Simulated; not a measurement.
Program: an electronic-structure code.

Input:

```yaml
accuracy: low
crystal:
  lattice:
    - [5.69876, 0.0, 0.0]
    - [0.0, 5.59536, 0.0]
    - [0.0, 0.0, 19.580361]
  atoms:
    - { symbol: W, position: [0.0, 0.0, 0.0510716] }
    - { symbol: C, position: [0.0, 0.25, 0.1350889] }
    - { symbol: W, position: [0.25, 0.0, 0.1770976] }
    - { symbol: C, position: [0.25, 0.25, 0.261115] }
    - { symbol: W, position: [0.0, 0.0, 0.3031237] }
    - { symbol: C, position: [0.0, 0.25, 0.387141] }
    - { symbol: W, position: [0.0, 0.5, 0.0510716] }
    - { symbol: C, position: [0.0, 0.75, 0.1350889] }
    - { symbol: W, position: [0.25, 0.5, 0.1770976] }
    - { symbol: C, position: [0.25, 0.75, 0.261115] }
    - { symbol: W, position: [0.0, 0.5, 0.3031237] }
    - { symbol: C, position: [0.0, 0.75, 0.387141] }
    - { symbol: W, position: [0.5, 0.0, 0.0510716] }
    - { symbol: C, position: [0.5, 0.25, 0.1350889] }
    - { symbol: W, position: [0.75, 0.0, 0.1770976] }
    - { symbol: C, position: [0.75, 0.25, 0.261115] }
    - { symbol: W, position: [0.5, 0.0, 0.3031237] }
    - { symbol: C, position: [0.5, 0.25, 0.387141] }
    - { symbol: W, position: [0.5, 0.5, 0.0510716] }
    - { symbol: C, position: [0.5, 0.75, 0.1350889] }
    - { symbol: W, position: [0.75, 0.5, 0.1770976] }
    - { symbol: C, position: [0.75, 0.75, 0.261115] }
    - { symbol: W, position: [0.5, 0.5, 0.3031237] }
    - { symbol: C, position: [0.5, 0.75, 0.387141] }
    - { symbol: Si, position: [-0.007096, -0.0093648, 0.5830814] }
    - { symbol: H, position: [-0.0636941, -0.2174202, 0.6293522] }
    - { symbol: H, position: [0.0495022, 0.1986905, 0.6293522] }
basis:
  ecutwfc: 420.0
kpoints:
  mp_grid: { grid: [3, 3, 1] }
hamiltonian:
  xc: pbe
  pseudopotentials: { kind: paw, paw: { folder: soft_1 } }
scf:
  occupations: { method: fermi_dirac, width: 0.05 }
  lower_state_search: "off"
  max_iter: 81
md:
  timestep: 0.5
  n_steps: 25
  ensemble: nvt_langevin
  initial_velocities: zero
  seed: 682786
  initial_site_velocities:
    - { site: 24, velocity: [0.0, 0.0, -0.016013] }
    - { site: 25, velocity: [0.0, 0.0, -0.016013] }
    - { site: 26, velocity: [0.0, 0.0, -0.016013] }
  constraints: [{ sites: [0, 6, 12, 18] }]
  temperature_schedule: [{ n_steps: 500, end_temperature: 100.0 }]
```

Launched with:

```bash
$ dft run input.yaml --threads 4 --pin off --max-ram 10240MiB --backend cpu --events-out ev --progress --plain --runs-dir out
```

Task: What happens when this is run?

Result: The input was rejected before any iteration.

```
Error: 2 input errors — fix all and re-run
  1. invalid value for `md.temperature`: is required — the nvt_* ensembles, npt_langevin and the maxwell_boltzmann velocity draw need a target temperature in K
  2. invalid value for `md.initial_site_velocities`: a typed velocity only applies to ensemble: nve — a thermostat acts on every atom and takes it away within about 1/md.friction (nvt_langevin, npt_langevin) or a few md.nose_hoover.tau (nvt_nose_hoover); run nve, or drop the list
```

Run time: the PBE dynamics run behind this (27 atoms in its input) lasted 0.02 s of wall time on 4 threads of Arm Neoverse V2. The host was shared, and the program was a development build.
